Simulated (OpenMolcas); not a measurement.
# Pd⁵⁺ among point charges: CASSCF and CASPT2 levels and susceptibility, part 2 of 2

How does a field of 6 point charges split the states of Pd⁵⁺, and what χT follows?

OpenMolcas 26.06; ANO-RCC-VDZP, DKH2, active space 5 electrons in 5 orbitals (4d), orbitals: per spin and parity. Surroundings: 6 point charges of -1 e arranged as a trigonal antiprism (D3d), 2.06 Å from the ion, with a polar angle of 49.8° against the regular 54.74°. The steps go on from the part before.

### 7 CASPT2: IPEA 0.25, imaginary shift 0.1 (closed shells correlated: 4s 4p)

a.inp

```
>>> COPY JOB001 $Project.JobIph
&CASPT2
Multistate=1 1
Frozen=8 6
IPEA=0.25
Imaginary=0.1
MaxIter=60
WThr=0.0 0.3 0.05
PrWF=0.5
NoMix
>>> COPY JOB002 $Project.JobIph
&CASPT2
Multistate=24 1 2 3 4 5 6 7 8 9 10 11 12 13 14 15 16 17 18 19 20 21 22
23 24
NoMult
Frozen=8 6
IPEA=0.25
Imaginary=0.1
MaxIter=60
WThr=0.0 0.3 0.05
PrWF=0.5
NoMix
>>> COPY JOB003 $Project.JobIph
&CASPT2
Multistate=75 1 2 3 4 5 6 7 8 9 10 11 12 13 14 15 16 17 18 19 20 21 22
23 24 25 26 27 28 29 30 31 32 33 34 35 36 37 38 39 40 41 42 43 44 45 46
47 48 49 50 51 52 53 54 55 56 57 58 59 60 61 62 63 64 65 66 67 68 69 70
71 72 73 74 75
NoMult
Frozen=8 6
IPEA=0.25
Imaginary=0.1
MaxIter=60
WThr=0.0 0.3 0.05
PrWF=0.5
NoMix
```

The log of the run:

```text
Orbital specifications:
      -----------------------

      Symmetry species                           1   2
                                                ag  au
      Frozen orbitals                            8   6
      Inactive orbitals                          1   3
      Active orbitals                            5   0
      Secondary orbitals                         7  13
      Deleted orbitals                           0   0
      Number of basis functions                 21  22
Type of calculation                        SS-CASPT2
      Fock operator                              state-specific
      IPEA shift                                 0.25
      Real shift                                 0.00
      Imaginary shift                            0.10
      The input orbitals will be transformed to quasi-canonical
Reference energy:       -5043.6295198318
      E2 (Non-variational):      -0.2160286153
      Shift correction:          -0.0000748707
      E2 (Variational):          -0.2161034860
      Total energy:           -5043.8456233178
      Residual norm:              0.0000000237
      Reference weight:           0.96236
      Contributions to the CASPT2 correlation energy
      Active & Virtual Only:         -0.0460068178
      One Inactive Excited:          -0.1110103690
      Two Inactive Excited:          -0.0590114284
::    CASPT2 Root  1     Total energy:  -5043.84562332
Orbital specifications:
      -----------------------

      Symmetry species                           1   2
                                                ag  au
      Frozen orbitals                            8   6
      Inactive orbitals                          1   3
      Active orbitals                            5   0
      Secondary orbitals                         7  13
      Deleted orbitals                           0   0
      Number of basis functions                 21  22
Type of calculation                        SS-CASPT2
      Fock operator                              state-specific
      IPEA shift                                 0.25
      Real shift                                 0.00
      Imaginary shift                            0.10
      The input orbitals will be transformed to quasi-canonical
Reference energy:       -5043.4824594513
      E2 (Non-variational):      -0.2247182107
      Shift correction:          -0.0000797228
      E2 (Variational):          -0.2247979334
      Total energy:           -5043.7072573847
      Residual norm:              0.0000005930
      Reference weight:           0.96061
      Contributions to the CASPT2 correlation energy
      Active & Virtual Only:         -0.0467628479
      One Inactive Excited:          -0.1187794199
      Two Inactive Excited:          -0.0591759429
Reference energy:       -5043.4815961915
      E2 (Non-variational):      -0.2245833669
      Shift correction:          -0.0000795229
      E2 (Variational):          -0.2246628898
      Total energy:           -5043.7062590813
      Residual norm:              0.0000006007
      Reference weight:           0.96067
      Contributions to the CASPT2 correlation energy
      Active & Virtual Only:         -0.0468470970
      One Inactive Excited:          -0.1183292914
      Two Inactive Excited:          -0.0594069785
::    CASPT2 Root  1     Total energy:  -5043.70725738
::    CASPT2 Root  2     Total energy:  -5043.70625908
::    CASPT2 Root  3     Total energy:  -5043.70616545
::    CASPT2 Root  4     Total energy:  -5043.70555741
::    CASPT2 Root  5     Total energy:  -5043.70394001
::    CASPT2 Root  6     Total energy:  -5043.70409717
::    CASPT2 Root  7     Total energy:  -5043.70369049
::    CASPT2 Root  8     Total energy:  -5043.70385974
::    CASPT2 Root  9     Total energy:  -5043.70356666
::    CASPT2 Root 10     Total energy:  -5043.68474598
::    CASPT2 Root 11     Total energy:  -5043.68473353
::    CASPT2 Root 12     Total energy:  -5043.68308013
::    CASPT2 Root 13     Total energy:  -5043.67770541
::    CASPT2 Root 14     Total energy:  -5043.67707228
::    CASPT2 Root 15     Total energy:  -5043.67701857
::    CASPT2 Root 16     Total energy:  -5043.67346621
::    CASPT2 Root 17     Total energy:  -5043.67358870
::    CASPT2 Root 18     Total energy:  -5043.61432716
::    CASPT2 Root 19     Total energy:  -5043.61486346
::    CASPT2 Root 20     Total energy:  -5043.61471837
::    CASPT2 Root 21     Total energy:  -5043.61256049
::    CASPT2 Root 22     Total energy:  -5043.61183631
::    CASPT2 Root 23     Total energy:  -5043.61182125
::    CASPT2 Root 24     Total energy:  -5043.61174593
Orbital specifications:
      -----------------------

      Symmetry species                           1   2
                                                ag  au
      Frozen orbitals                            8   6
      Inactive orbitals                          1   3
      Active orbitals                            5   0
      Secondary orbitals                         7  13
      Deleted orbitals                           0   0
      Number of basis functions                 21  22
Type of calculation                        SS-CASPT2
      Fock operator                              state-specific
      IPEA shift                                 0.25
      Real shift                                 0.00
      Imaginary shift                            0.10
      The input orbitals will be transformed to quasi-canonical
Reference energy:       -5043.4170417576
      E2 (Non-variational):      -0.2233192440
      Shift correction:          -0.0000783056
      E2 (Variational):          -0.2233975497
      Total energy:           -5043.6404393073
      Residual norm:              0.0000003480
      Reference weight:           0.96105
      Contributions to the CASPT2 correlation energy
      Active & Virtual Only:         -0.0419793886
      One Inactive Excited:          -0.1279764341
      Two Inactive Excited:          -0.0533634213
Reference energy:       -5043.4170417575
      E2 (Non-variational):      -0.2232472628
      Shift correction:          -0.0000782092
      E2 (Variational):          -0.2233254720
      Total energy:           -5043.6403672295
      Residual norm:              0.0000003478
      Reference weight:           0.96108
      Contributions to the CASPT2 correlation energy
      Active & Virtual Only:         -0.0419628654
      One Inactive Excited:          -0.1279255446
      Two Inactive Excited:          -0.0533588528
::    CASPT2 Root  1     Total energy:  -5043.64043931
::    CASPT2 Root  2     Total energy:  -5043.64036723
::    CASPT2 Root  3     Total energy:  -5043.64018015
::    CASPT2 Root  4     Total energy:  -5043.63970745
::    CASPT2 Root  5     Total energy:  -5043.63936391
::    CASPT2 Root  6     Total energy:  -5043.63954381
::    CASPT2 Root  7     Total energy:  -5043.64037951
::    CASPT2 Root  8     Total energy:  -5043.63847956
::    CASPT2 Root  9     Total energy:  -5043.63820559
::    CASPT2 Root 10     Total energy:  -5043.63815976
::    CASPT2 Root 11     Total energy:  -5043.63776012
::    CASPT2 Root 12     Total energy:  -5043.63778248
::    CASPT2 Root 13     Total energy:  -5043.63721248
::    CASPT2 Root 14     Total energy:  -5043.62611053
::    CASPT2 Root 15     Total energy:  -5043.62612679
::    CASPT2 Root 16     Total energy:  -5043.62435384
::    CASPT2 Root 17     Total energy:  -5043.62216374
::    CASPT2 Root 18     Total energy:  -5043.62212508
::    CASPT2 Root 19     Total energy:  -5043.61461256
::    CASPT2 Root 20     Total energy:  -5043.61552071
::    CASPT2 Root 21     Total energy:  -5043.61568499
::    CASPT2 Root 22     Total energy:  -5043.61348602
::    CASPT2 Root 23     Total energy:  -5043.61013989
::    CASPT2 Root 24     Total energy:  -5043.61042339
::    CASPT2 Root 25     Total energy:  -5043.61042953
::    CASPT2 Root 26     Total energy:  -5043.59978235
::    CASPT2 Root 27     Total energy:  -5043.59996582
::    CASPT2 Root 28     Total energy:  -5043.59982862
::    CASPT2 Root 29     Total energy:  -5043.59763076
::    CASPT2 Root 30     Total energy:  -5043.59732446
```

This run: 5.4 s of run time, 1 thread, shared host.

SS-CASPT2: lowest energy less the reference's lowest, -0.2161 hartree; reference weights 0.954 to 0.962.

Spin-free states, with their symmetry labels:

| state | degeneracy | E (cm-1) | free-ion L (%) |
| --- | --- | --- | --- |
| 6A1 | 1 | 0 | S (100) |
| 4A2 | 1 | 30368 | G (92) |
| 4E | 2 | 30597 | G (91) |
| 4A1 | 1 | 30741 | G (98) |
| 4E | 2 | 31079 | G (100) |
| 4E | 2 | 31132 | G (100) |
| 4A1 | 1 | 31178 | G (100) |
| 4E | 2 | 35310 | P (63) |
| 4A2 | 1 | 35674 | P (93) |
| 4A1 | 1 | 36854 | D (99) |
| 4E | 2 | 36999 | D (96) |
| 4E | 2 | 37771 | D (71) |
| 2E | 2 | 45041 | I (92) |
| 2A2 | 1 | 45046 | I (96) |
| 2A1 | 1 | 45090 | I (93) |
| 2A2 | 1 | 45193 | I (95) |
| 2E | 2 | 45249 | I (96) |
| 2A1 | 1 | 45463 | I (96) |
| 2E | 2 | 45528 | I (98) |
| 2E | 2 | 45618 | I (99) |
| 2A1 | 1 | 45741 | I (100) |
| 2E | 2 | 48176 | D (65) |
| 2A1 | 1 | 48563 | D (61) |
| 2E | 2 | 49048 | D (92) |

With spin-orbit coupling:

```
E (cm-1)  Degeneracy  Label  2S+1                g
       0           2   E1/2     6   0.00 0.00 9.97
       3           2   E3/2     6   0.00 0.00 5.99
       4           2   E1/2     6   1.99 5.98 5.98
   29390           2   E1/2     4   0.71 0.71 4.32
   30030           2   E3/2     4   0.00 0.00 3.15
   30110           2   E1/2     4   1.27 1.27 2.46
   30270           2   E1/2     4   0.63 1.13 1.13
   30320           2   E3/2     4   0.00 0.00 6.40
   30400           2   E1/2     4   1.71 2.00 2.00
   30700           2   E3/2     4   0.00 0.00 4.05
   30730           2   E1/2     4   1.25 1.34 1.34
   30910           2   E1/2     4   2.60 2.60 4.50
   31010           2   E3/2     4   0.00 0.00 3.28
   31040           2   E1/2     4   1.49 1.49 1.97
   31080           2   E1/2     4   2.08 2.08 3.39
   31110           2   E1/2     4   1.27 6.05 6.05
   31220           2   E3/2     4   0.00 0.00 4.56
   31220           2   E1/2     4  0.94 0.94 10.22
   31320           2   E1/2     4   3.55 4.12 4.12
   31350           2   E1/2     4   1.87 1.87 2.37
   31390           2   E3/2     4   0.00 0.00 5.43
   32790           2   E1/2     4   0.12 0.12 6.87
   33130           2   E3/2     4   0.00 0.00 3.60
   33480           2   E3/2     4   0.00 0.00 5.22
```

Powder χT (cm³ K/mol): 4.03 at 2 K, 4.29 at 5 K, 4.34 at 10 K, 4.35 at 20 K, 4.36 at 50 K, 4.36 at 100 K, 4.36 at 150 K, 4.36 at 200 K, 4.36 at 250 K, 4.36 at 300 K.

### 8 The methods side by side

A. CASSCF
B. SS-CASPT2, IPEA 0.25, imaginary shift 0.1 (closed shells correlated: 4s 4p)

| method | ground state | first gap with spin-orbit (cm-1) | χT at 300 K |
| --- | --- | --- | --- |
| A | 6A1 | 3.8 | 4.36 |
| B | 6A1 | 2.9 | 4.36 |

### 9 What came out

The summary covers parts 1 to 2.

| quantity | value |
| --- | --- |
| method | SS-CASPT2, IPEA 0.25, imaginary shift 0.1 (closed shells correlated: 4s 4p) |
| spin-free ground state | 6A1, 1-fold in its orbital part |
| lowest level | 2-fold E1/2, g = 0.00, 0.00, 9.97 |
| next level | 2.9 cm⁻¹ |
| χT at 300 K | 4.36 cm³ K/mol |
| effective moment at 300 K | 5.90 μB |

Cost by method:

| method | time of its own steps | time with the reference |
| --- | --- | --- |
| A. CASSCF | 22 s | 22 s |
| B. SS-CASPT2, IPEA 0.25, imaginary shift 0.1, +4s 4p | 5.4 s | 27 s |

Times are of one thread on a shared host.

**Reading.** The spin-free ground state (6A1) comes to 100 % from free-ion S terms and keeps the highest spin of the shell. χT at 300 K is 4.36, against 4.39 cm³ K/mol for the spin alone, as a half-filled shell (L = 0) has no orbital moment. An active space of the d shell alone favours high spin; real ions in strong fields can be low spin. CASPT2 does not keep the components of a term degenerate, and the means are used. The field of point charges can differ much from that of real complexes. With metal d orbitals alone active, the gaps between spin states are rough; where two lie within a few thousand cm-1, their order is open. This is an electrostatic model: the charges have no orbitals.

Cost: of two timed runs behind this, the shorter took 5.4 s of wall time and the longer 22 s, on one thread (processor not recorded). Launch command: `OMP_NUM_THREADS=1 MOLCAS_MEM=1689 MOLCAS_PROJECT=a pymolcas a.inp > a.log`.
